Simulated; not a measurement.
**AlAsH₄ (triplet): geometry optimisation**

Aim: relax a generated start of AlAsH₄ (triplet) and see which bonds hold.

Computed with an electronic-structure code, Gaussian basis. Level: UKS PBE0/def2-TZVP.

### Step 1. The starting structure

6 atoms, charge 0, spin multiplicity 3.

Atoms are counted from 1 here; the program's logs count them from 0.

Bond lengths: Al1–As2 2.646 Å, Al1–H3 1.587 Å, Al1–H4 1.586 Å, As2–H5 1.518 Å, As2–H6 1.600 Å. Angles: As2–Al1–H3 156.1°, As2–Al1–H4 87.8°, H3–Al1–H4 116.0°, Al1–As2–H5 95.5°, Al1–As2–H6 174.5°, H5–As2–H6 86.1°.

Coordinates:

```xyz
6
charge 0, multiplicity 3
Al   -1.8176    0.6331   -0.0319
As    0.6785   -0.2432    0.0169
H    -2.9728    1.7184   -0.1048
H    -2.2850   -0.8825   -0.0696
H     1.3160    1.1261   -0.1330
H     2.1641   -0.8274   -0.0942
```

The start was built by rule and, where that kept it together, relaxed with GFN2-xTB. Sticks and bond lists go by distance. No spin-orbit coupling is included. 

### Step 2. Relaxation

Contents of in.yaml:

```yaml
crystal:
  periodic: [false, false, false]
  atoms:
    - {symbol: Al, position_ang: [-1.817607, 0.633054, -0.031869]}
    - {symbol: As, position_ang: [0.678490, -0.243245, 0.016880]}
    - {symbol: H, position_ang: [-2.972773, 1.718364, -0.104801]}
    - {symbol: H, position_ang: [-2.284993, -0.882524, -0.069617]}
    - {symbol: H, position_ang: [1.316018, 1.126118, -0.133016]}
    - {symbol: H, position_ang: [2.164119, -0.827392, -0.094188]}
basis:
  gaussian: {orbitals: def2-TZVP}
magnetization: {spin_polarized: true, initial_magnetization: 2}
hamiltonian: {xc: pbe0}
relax: {f_tol: 0.004, max_steps: 80}
```

On the command line:

```bash
$ dft run in.yaml --threads 1 --pin off --events-out ev --progress --plain --max-ram 2176MiB
```

Output:

```text
Functional definition: PBE0
  name "PBE0"
  cite "Adamo & Barone, J. Chem. Phys. 110, 6158 (1999) doi:10.1063/1.478522"
  cite "Perdew, Burke & Ernzerhof, Phys. Rev. Lett. 77, 3865 (1996) doi:10.1103/PhysRevLett.77.3865"
  parent pbe
  parameter a = 0.25
  parameter kappa = 0.804
  parameter beta = 0.06672455060314922
  exchange = (1 - a)*pbe_x(kappa = kappa, mu = beta*pi^2/3) + a*exact_x
  correlation = pbe_c(beta = beta)
878 factors; their error is unknown
mean field evaluation 1: about -67488.7388 eV, gradient 1.1e1 eV
mean field evaluation 2: about -67489.3008 eV, gradient 6.6e0 eV
mean field evaluation 4: about -67489.4356 eV, gradient 3.2e-1 eV
mean field evaluation 8: about -67489.6986 eV, gradient 2.7e-1 eV
mean field evaluation 16: about -67489.6987 eV, gradient 1.0e-4 eV
mean field -67489.69866793 eV, -2480.2006798857 hartree, gradient 4.9e-5 eV, S^2 2.009293; 2 other end points of the search recorded, 0 dependent functions left out
the calculation of the forces begins
reference -67489.69870117 eV, -2480.2006811070 hartree; 26, 24 occupied and 83, 85 virtual orbitals, 878 factors
relax step   1: F+E_penalty+E_count = -67489.69866793 eV  Δ(F+E_penalty+E_count) = +0.000e0 eV  max|allowed force component| = 9.389e-1 eV/Å  Δτ_max = 0.0000 Å  (38 SCF iters, accepted)
these checks for a lower state are left out or cut short: starts, cluster_reference, orbital_swaps, neighbouring_geometries, increment
878 factors; their error is unknown
mean field -67489.85090372 eV, -2480.2062744476 hartree, gradient 2.4e-5 eV, S^2 2.009013; 0 other end points of the search recorded, 0 dependent functions left out
the calculation of the forces begins
reference -67489.85093730 eV, -2480.2062756818 hartree; 26, 24 occupied and 83, 85 virtual orbitals, 878 factors
relax step   2: F+E_penalty+E_count = -67489.85090372 eV  Δ(F+E_penalty+E_count) = -1.522e-1 eV  max|allowed force component| = 2.908e-1 eV/Å  Δτ_max = 0.1947 Å  (34 SCF iters, accepted)
these checks for a lower state are left out or cut short: starts, cluster_reference, orbital_swaps, neighbouring_geometries, increment
878 factors; their error is unknown
mean field evaluation 32: about -67489.8677 eV, gradient 2.8e-1 eV
mean field -67489.86781440 eV, -2480.2068959038 hartree, gradient 2.4e-5 eV, S^2 2.008618; 0 other end points of the search recorded, 0 dependent functions left out
the calculation of the forces begins
reference -67489.86784826 eV, -2480.2068971481 hartree; 26, 24 occupied and 83, 85 virtual orbitals, 878 factors
relax step   3: F+E_penalty+E_count = -67489.86781440 eV  Δ(F+E_penalty+E_count) = -1.691e-2 eV  max|allowed force component| = 2.834e-1 eV/Å  Δτ_max = 0.0453 Å  (35 SCF iters, accepted)
these checks for a lower state are left out or cut short: starts, cluster_reference, orbital_swaps, neighbouring_geometries, increment
878 factors; their error is unknown
mean field -67489.90549645 eV, -2480.2082806936 hartree, gradient 1.4e-5 eV, S^2 2.006705; 0 other end points of the search recorded, 0 dependent functions left out
the calculation of the forces begins
reference -67489.90553162 eV, -2480.2082819860 hartree; 26, 24 occupied and 83, 85 virtual orbitals, 878 factors
relax step   4: F+E_penalty+E_count = -67489.90549645 eV  Δ(F+E_penalty+E_count) = -3.768e-2 eV  max|allowed force component| = 6.267e-1 eV/Å  Δτ_max = 0.2000 Å  (37 SCF iters, accepted)
these checks for a lower state are left out or cut short: starts, cluster_reference, orbital_swaps, neighbouring_geometries, increment
878 factors; their error is unknown
mean field -67489.95182405 eV, -2480.2099832014 hartree, gradient 1.2e-5 eV, S^2 2.006496; 0 other end points of the search recorded, 0 dependent functions left out
the calculation of the forces begins
reference -67489.95185900 eV, -2480.2099844860 hartree; 26, 24 occupied and 83, 85 virtual orbitals, 878 factors
relax step   5: F+E_penalty+E_count = -67489.95182405 eV  Δ(F+E_penalty+E_count) = -4.633e-2 eV  max|allowed force component| = 2.725e-1 eV/Å  Δτ_max = 0.1996 Å  (37 SCF iters, accepted)
these checks for a lower state are left out or cut short: starts, cluster_reference, orbital_swaps, neighbouring_geometries, increment
878 factors; their error is unknown
mean field -67489.98527432 eV, -2480.2112124763 hartree, gradient 1.4e-5 eV, S^2 2.006569; 0 other end points of the search recorded, 0 dependent functions left out
the calculation of the forces begins
reference -67489.98530896 eV, -2480.2112137491 hartree; 26, 24 occupied and 83, 85 virtual orbitals, 878 factors
relax step   6: F+E_penalty+E_count = -67489.98527432 eV  Δ(F+E_penalty+E_count) = -3.345e-2 eV  max|allowed force component| = 5.853e-1 eV/Å  Δτ_max = 0.1914 Å  (32 SCF iters, accepted)
these checks for a lower state are left out or cut short: starts, cluster_reference, orbital_swaps, neighbouring_geometries, increment
878 factors; their error is unknown
mean field evaluation 64: about -67490.0603 eV, gradient 2.8e-3 eV
mean field -67490.06030157 eV, -2480.2139696768 hartree, gradient 1.5e-5 eV, S^2 2.006559; 0 other end points of the search recorded, 0 dependent functions left out
the calculation of the forces begins
reference -67490.06033596 eV, -2480.2139709405 hartree; 26, 24 occupied and 83, 85 virtual orbitals, 878 factors
relax step   7: F+E_penalty+E_count = -67490.06030157 eV  Δ(F+E_penalty+E_count) = -7.503e-2 eV  max|allowed force component| = 3.912e-1 eV/Å  Δτ_max = 0.1949 Å  (32 SCF iters, accepted)
these checks for a lower state are left out or cut short: starts, cluster_reference, orbital_swaps, neighbouring_geometries, increment
878 factors; their error is unknown
mean field -67490.15092976 eV, -2480.2173002013 hartree, gradient 1.7e-5 eV, S^2 2.006381; 0 other end points of the search recorded, 0 dependent functions left out
the calculation of the forces begins
reference -67490.15096402 eV, -2480.2173014603 hartree; 26, 24 occupied and 83, 85 virtual orbitals, 878 factors
relax step   8: F+E_penalty+E_count = -67490.15092976 eV  Δ(F+E_penalty+E_count) = -9.063e-2 eV  max|allowed force component| = 2.683e-1 eV/Å  Δτ_max = 0.1950 Å  (32 SCF iters, accepted)
these checks for a lower state are left out or cut short: starts, cluster_reference, orbital_swaps, neighbouring_geometries, increment
878 factors; their error is unknown
mean field -67490.22382331 eV, -2480.2199789897 hartree, gradient 1.6e-5 eV, S^2 2.006149; 0 other end points of the search recorded, 0 dependent functions left out
the calculation of the forces begins
reference -67490.22385704 eV, -2480.2199802293 hartree; 26, 24 occupied and 83, 85 virtual orbitals, 878 factors
relax step   9: F+E_penalty+E_count = -67490.22382331 eV  Δ(F+E_penalty+E_count) = -7.289e-2 eV  max|allowed force component| = 3.048e-1 eV/Å  Δτ_max = 0.1950 Å  (32 SCF iters, accepted)
these checks for a lower state are left out or cut short: starts, cluster_reference, orbital_swaps, neighbouring_geometries, increment
878 factors; their error is unknown
mean field -67490.28334543 eV, -2480.2221663876 hartree, gradient 1.3e-5 eV, S^2 2.005915; 0 other end points of the search recorded, 0 dependent functions left out
the calculation of the forces begins
reference -67490.28337893 eV, -2480.2221676184 hartree; 26, 24 occupied and 83, 85 virtual orbitals, 878 factors
relax step  10: F+E_penalty+E_count = -67490.28334543 eV  Δ(F+E_penalty+E_count) = -5.952e-2 eV  max|allowed force component| = 2.654e-1 eV/Å  Δτ_max = 0.1974 Å  (32 SCF iters, accepted)
these checks for a lower state are left out or cut short: starts, cluster_reference, orbital_swaps, neighbouring_geometries, increment
878 factors; their error is unknown
mean field -67490.32180701 eV, -2480.2235798246 hartree, gradient 1.3e-5 eV, S^2 2.005854; 0 other end points of the search recorded, 0 dependent functions left out
the calculation of the forces begins
reference -67490.32184015 eV, -2480.2235810422 hartree; 26, 24 occupied and 83, 85 virtual orbitals, 878 factors
relax step  11: F+E_penalty+E_count = -67490.32180701 eV  Δ(F+E_penalty+E_count) = -3.846e-2 eV  max|allowed force component| = 2.413e-1 eV/Å  Δτ_max = 0.1955 Å  (31 SCF iters, accepted)
these checks for a lower state are left out or cut short: starts, cluster_reference, orbital_swaps, neighbouring_geometries, increment
878 factors; their error is unknown
mean field evaluation 96: about -67490.0791 eV, gradient 1.2e-1 eV
mean field -67490.34030360 eV, -2480.2242595617 hartree, gradient 1.3e-5 eV, S^2 2.005933; 0 other end points of the search recorded, 0 dependent functions left out
the calculation of the forces begins
reference -67490.34033626 eV, -2480.2242607617 hartree; 26, 24 occupied and 83, 85 virtual orbitals, 878 factors
relax step  12: F+E_penalty+E_count = -67490.34030360 eV  Δ(F+E_penalty+E_count) = -1.850e-2 eV  max|allowed force component| = 3.916e-1 eV/Å  Δτ_max = 0.1956 Å  (32 SCF iters, accepted)
these checks for a lower state are left out or cut short: starts, cluster_reference, orbital_swaps, neighbouring_geometries, increment
878 factors; their error is unknown
mean field -67490.33011690 eV, -2480.2238852074 hartree, gradient 2.4e-5 eV, S^2 2.006127; 0 other end points of the search recorded, 0 dependent functions left out
the calculation of the forces begins
reference -67490.33014919 eV, -2480.2238863939 hartree; 26, 24 occupied and 83, 85 virtual orbitals, 878 factors
relax step  13: F+E_penalty+E_count = -67490.33011690 eV  Δ(F+E_penalty+E_count) = +1.019e-2 eV  max|allowed force component| = 2.280e-1 eV/Å  Δτ_max = 0.2000 Å  (36 SCF iters, rejected (line search))
these checks for a lower state are left out or cut short: starts, cluster_reference, orbital_swaps, neighbouring_geometries, increment
878 factors; their error is unknown
mean field -67490.35602292 eV, -2480.2248372361 hartree, gradient 8.6e-6 eV, S^2 2.005957; 0 other end points of the search recorded, 0 dependent functions left out
the calculation of the forces begins
reference -67490.35605531 eV, -2480.2248384264 hartree; 26, 24 occupied and 83, 85 virtual orbitals, 878 factors
relax step  14: F+E_penalty+E_count = -67490.35602292 eV  Δ(F+E_penalty+E_count) = -1.572e-2 eV  max|allowed force component| = 9.067e-2 eV/Å  Δτ_max = 0.0998 Å  (33 SCF iters, accepted)
these checks for a lower state are left out or cut short: starts, cluster_reference, orbital_swaps, neighbouring_geometries, increment
878 factors; their error is unknown
mean field -67490.36209288 eV, -2480.2250603030 hartree, gradient 6.7e-6 eV, S^2 2.006071; 0 other end points of the search recorded, 0 dependent functions left out
the calculation of the forces begins
reference -67490.36212504 eV, -2480.2250614846 hartree; 26, 24 occupied and 83, 85 virtual orbitals, 878 factors
relax step  15: F+E_penalty+E_count = -67490.36209288 eV  Δ(F+E_penalty+E_count) = -6.070e-3 eV  max|allowed force component| = 4.357e-2 eV/Å  Δτ_max = 0.0985 Å  (32 SCF iters, accepted)
these checks for a lower state are left out or cut short: starts, cluster_reference, orbital_swaps, neighbouring_geometries, increment
878 factors; their error is unknown
mean field evaluation 128: about -67490.3707 eV, gradient 1.4e-3 eV
mean field -67490.37067335 eV, -2480.2253756294 hartree, gradient 1.7e-5 eV, S^2 2.006270; 0 other end points of the search recorded, 0 dependent functions left out
the calculation of the forces begins
reference -67490.37070521 eV, -2480.2253768002 hartree; 26, 24 occupied and 83, 85 virtual orbitals, 878 factors
relax step  16: F+E_penalty+E_count = -67490.37067335 eV  Δ(F+E_penalty+E_count) = -8.580e-3 eV  max|allowed force component| = 1.191e-1 eV/Å  Δτ_max = 0.1496 Å  (31 SCF iters, accepted)
these checks for a lower state are left out or cut short: starts, cluster_reference, orbital_swaps, neighbouring_geometries, increment
878 factors; their error is unknown
mean field -67490.38099091 eV, -2480.2257547925 hartree, gradient 1.0e-5 eV, S^2 2.006654; 0 other end points of the search recorded, 0 dependent functions left out
the calculation of the forces begins
reference -67490.38102258 eV, -2480.2257559566 hartree; 26, 24 occupied and 83, 85 virtual orbitals, 878 factors
relax step  17: F+E_penalty+E_count = -67490.38099091 eV  Δ(F+E_penalty+E_count) = -1.032e-2 eV  max|allowed force component| = 2.963e-1 eV/Å  Δτ_max = 0.1950 Å  (31 SCF iters, accepted)
these checks for a lower state are left out or cut short: starts, cluster_reference, orbital_swaps, neighbouring_geometries, increment
878 factors; their error is unknown
mean field -67490.38686323 eV, -2480.2259705964 hartree, gradient 2.1e-5 eV, S^2 2.006714; 0 other end points of the search recorded, 0 dependent functions left out
the calculation of the forces begins
reference -67490.38689470 eV, -2480.2259717531 hartree; 26, 24 occupied and 83, 85 virtual orbitals, 878 factors
relax step  18: F+E_penalty+E_count = -67490.38686323 eV  Δ(F+E_penalty+E_count) = -5.872e-3 eV  max|allowed force component| = 3.439e-1 eV/Å  Δτ_max = 0.1966 Å  (31 SCF iters, accepted)
these checks for a lower state are left out or cut short: starts, cluster_reference, orbital_swaps, neighbouring_geometries, increment
878 factors; their error is unknown
mean field -67490.38550861 eV, -2480.2259208151 hartree, gradient 2.3e-5 eV, S^2 2.006944; 0 other end points of the search recorded, 0 dependent functions left out
the calculation of the forces begins
reference -67490.38553997 eV, -2480.2259219676 hartree; 26, 24 occupied and 83, 85 virtual orbitals, 878 factors
relax step  19: F+E_penalty+E_count = -67490.38550861 eV  Δ(F+E_penalty+E_count) = +1.355e-3 eV  max|allowed force component| = 4.770e-1 eV/Å  Δτ_max = 0.1070 Å  (31 SCF iters, rejected (line search))
these checks for a lower state are left out or cut short: starts, cluster_reference, orbital_swaps, neighbouring_geometries, increment
878 factors; their error is unknown
mean field -67490.39830660 eV, -2480.2263911327 hartree, gradient 1.2e-5 eV, S^2 2.006802; 0 other end points of the search recorded, 0 dependent functions left out
the calculation of the forces begins
reference -67490.39833802 eV, -2480.2263922871 hartree; 26, 24 occupied and 83, 85 virtual orbitals, 878 factors
relax step  20: F+E_penalty+E_count = -67490.39830660 eV  Δ(F+E_penalty+E_count) = -1.144e-2 eV  max|allowed force component| = 6.677e-2 eV/Å  Δτ_max = 0.0535 Å  (32 SCF iters, accepted)
these checks for a lower state are left out or cut short: starts, cluster_reference, orbital_swaps, neighbouring_geometries, increment
878 factors; their error is unknown
mean field evaluation 160: about -67490.1386 eV, gradient 5.4e-3 eV
mean field -67490.39906304 eV, -2480.2264189311 hartree, gradient 1.8e-5 eV, S^2 2.006802; 0 other end points of the search recorded, 0 dependent functions left out
the calculation of the forces begins
reference -67490.39909444 eV, -2480.2264200851 hartree; 26, 24 occupied and 83, 85 virtual orbitals, 878 factors
relax step  21: F+E_penalty+E_count = -67490.39906304 eV  Δ(F+E_penalty+E_count) = -7.564e-4 eV  max|allowed force component| = 2.404e-2 eV/Å  Δτ_max = 0.0304 Å  (32 SCF iters, accepted)
these checks for a lower state are left out or cut short: starts, cluster_reference, orbital_swaps, neighbouring_geometries, increment
878 factors; their error is unknown
mean field -67490.39934483 eV, -2480.2264292866 hartree, gradient 8.9e-6 eV, S^2 2.006801; 0 other end points of the search recorded, 0 dependent functions left out
the calculation of the forces begins
reference -67490.39937622 eV, -2480.2264304405 hartree; 26, 24 occupied and 83, 85 virtual orbitals, 878 factors
relax step  22: F+E_penalty+E_count = -67490.39934483 eV  Δ(F+E_penalty+E_count) = -2.818e-4 eV  max|allowed force component| = 1.645e-2 eV/Å  Δτ_max = 0.0106 Å  (33 SCF iters, accepted)
these checks for a lower state are left out or cut short: starts, cluster_reference, orbital_swaps, neighbouring_geometries, increment
878 factors; their error is unknown
mean field -67490.39940402 eV, -2480.2264314621 hartree, gradient 8.7e-6 eV, S^2 2.006796; 0 other end points of the search recorded, 0 dependent functions left out
the calculation of the forces begins
reference -67490.39943541 eV, -2480.2264326155 hartree; 26, 24 occupied and 83, 85 virtual orbitals, 878 factors
relax step  23: F+E_penalty+E_count = -67490.39940402 eV  Δ(F+E_penalty+E_count) = -5.920e-5 eV  max|allowed force component| = 2.135e-3 eV/Å  Δτ_max = 0.0093 Å  (34 SCF iters, accepted)
878 factors; their error is unknown
mean field evaluation 192: about -67490.1385 eV, gradient 1.7e-1 eV
mean field -67490.39940402 eV, -2480.2264314621 hartree, gradient 8.8e-6 eV, S^2 2.006796; 1 other end points of the search recorded, 0 dependent functions left out
the calculation of the forces begins
reference -67490.39943541 eV, -2480.2264326155 hartree; 26, 24 occupied and 83, 85 virtual orbitals, 878 factors
Total energy: -67490.39943541 eV, -2480.2264326155 hartree
Atom 0 at    -1.916525     0.382926     0.508965 Å, force     0.000370    -0.002135    -0.002116 eV/Å
Atom 1 at     0.629279    -0.020942     0.370501 Å, force    -0.000177    -0.001089    -0.001982 eV/Å
Atom 2 at    -1.245178     1.131744    -0.804285 Å, force     0.000911     0.001608     0.000573 eV/Å
Atom 3 at    -2.641572    -1.006238     0.203406 Å, force     0.000329     0.000881     0.001598 eV/Å
Atom 4 at     1.232798     1.368994     0.367759 Å, force    -0.000769     0.000891     0.000152 eV/Å
Atom 5 at     1.024451    -0.332110    -1.062956 Å, force    -0.000664    -0.000157     0.001775 eV/Å
Dipole moment:     0.333361     0.056786    -0.007310 e Å
```

Run time: 1.9 min. Hardware: 1 thread of Arm Neoverse V2, shared host; peak memory 0.26 GiB.

Relaxation path: (the energy doesn't fall at every step)

```tsv
step	energy from step 1 (eV)	largest force component (eV/Å)
1	0.0000	0.9389
2	-0.1522	0.2908
3	-0.1691	0.2834
4	-0.2068	0.6267
5	-0.2532	0.2725
6	-0.2866	0.5853
7	-0.3616	0.3912
8	-0.4523	0.2683
9	-0.5252	0.3048
10	-0.5847	0.2654
11	-0.6231	0.2413
12	-0.6416	0.3916
13	-0.6314	0.2280
14	-0.6574	0.0907
15	-0.6634	0.0436
16	-0.6720	0.1191
17	-0.6823	0.2963
18	-0.6882	0.3439
19	-0.6868	0.4770
20	-0.6996	0.0668
21	-0.7004	0.0240
22	-0.7007	0.0164
23	-0.7007	0.0021
```

Bond lengths before and after, largest changes first:

```tsv
bond	before (Å)	after (Å)	change (Å)
As2–H6	1.600	1.519	-0.081
Al1–H3	1.587	1.654	+0.067
Al1–As2	2.646	2.581	-0.065
Al1–H4	1.586	1.597	+0.010
As2–H5	1.518	1.515	-0.003
```

Mulliken charges at the end point, from the report:

```tsv
atom	value (e)
Al1	0.07
As2	-0.10
H3	-0.05
H4	-0.10
H5	0.09
H6	0.09
```

At the end: Bond lengths: Al1–As2 2.581 Å, Al1–H3 1.654 Å, Al1–H4 1.597 Å, As2–H5 1.515 Å, As2–H6 1.519 Å. Angles: As2–Al1–H3 68.2°, As2–Al1–H4 107.5°, H3–Al1–H4 115.2°, Al1–As2–H5 104.4°, Al1–As2–H6 109.8°, H5–As2–H6 94.7°.

### Step 3. Outcome

| quantity | value |
| --- | --- |
| steps | 23 |
| energy gained | 0.701 eV |
| shift from the start (rms) | 1.106 Å |
| total energy | -67490.3994 eV |
| dipole moment | 1.62 D |
| ⟨S²⟩ | 2.007 |

In words: The bonds of the start are those of the end. As2–H6 went from 1.600 to 1.519 Å. No vibrations were run, so this is a stationary point, not a proven minimum, and this spin need not be the ground state's.
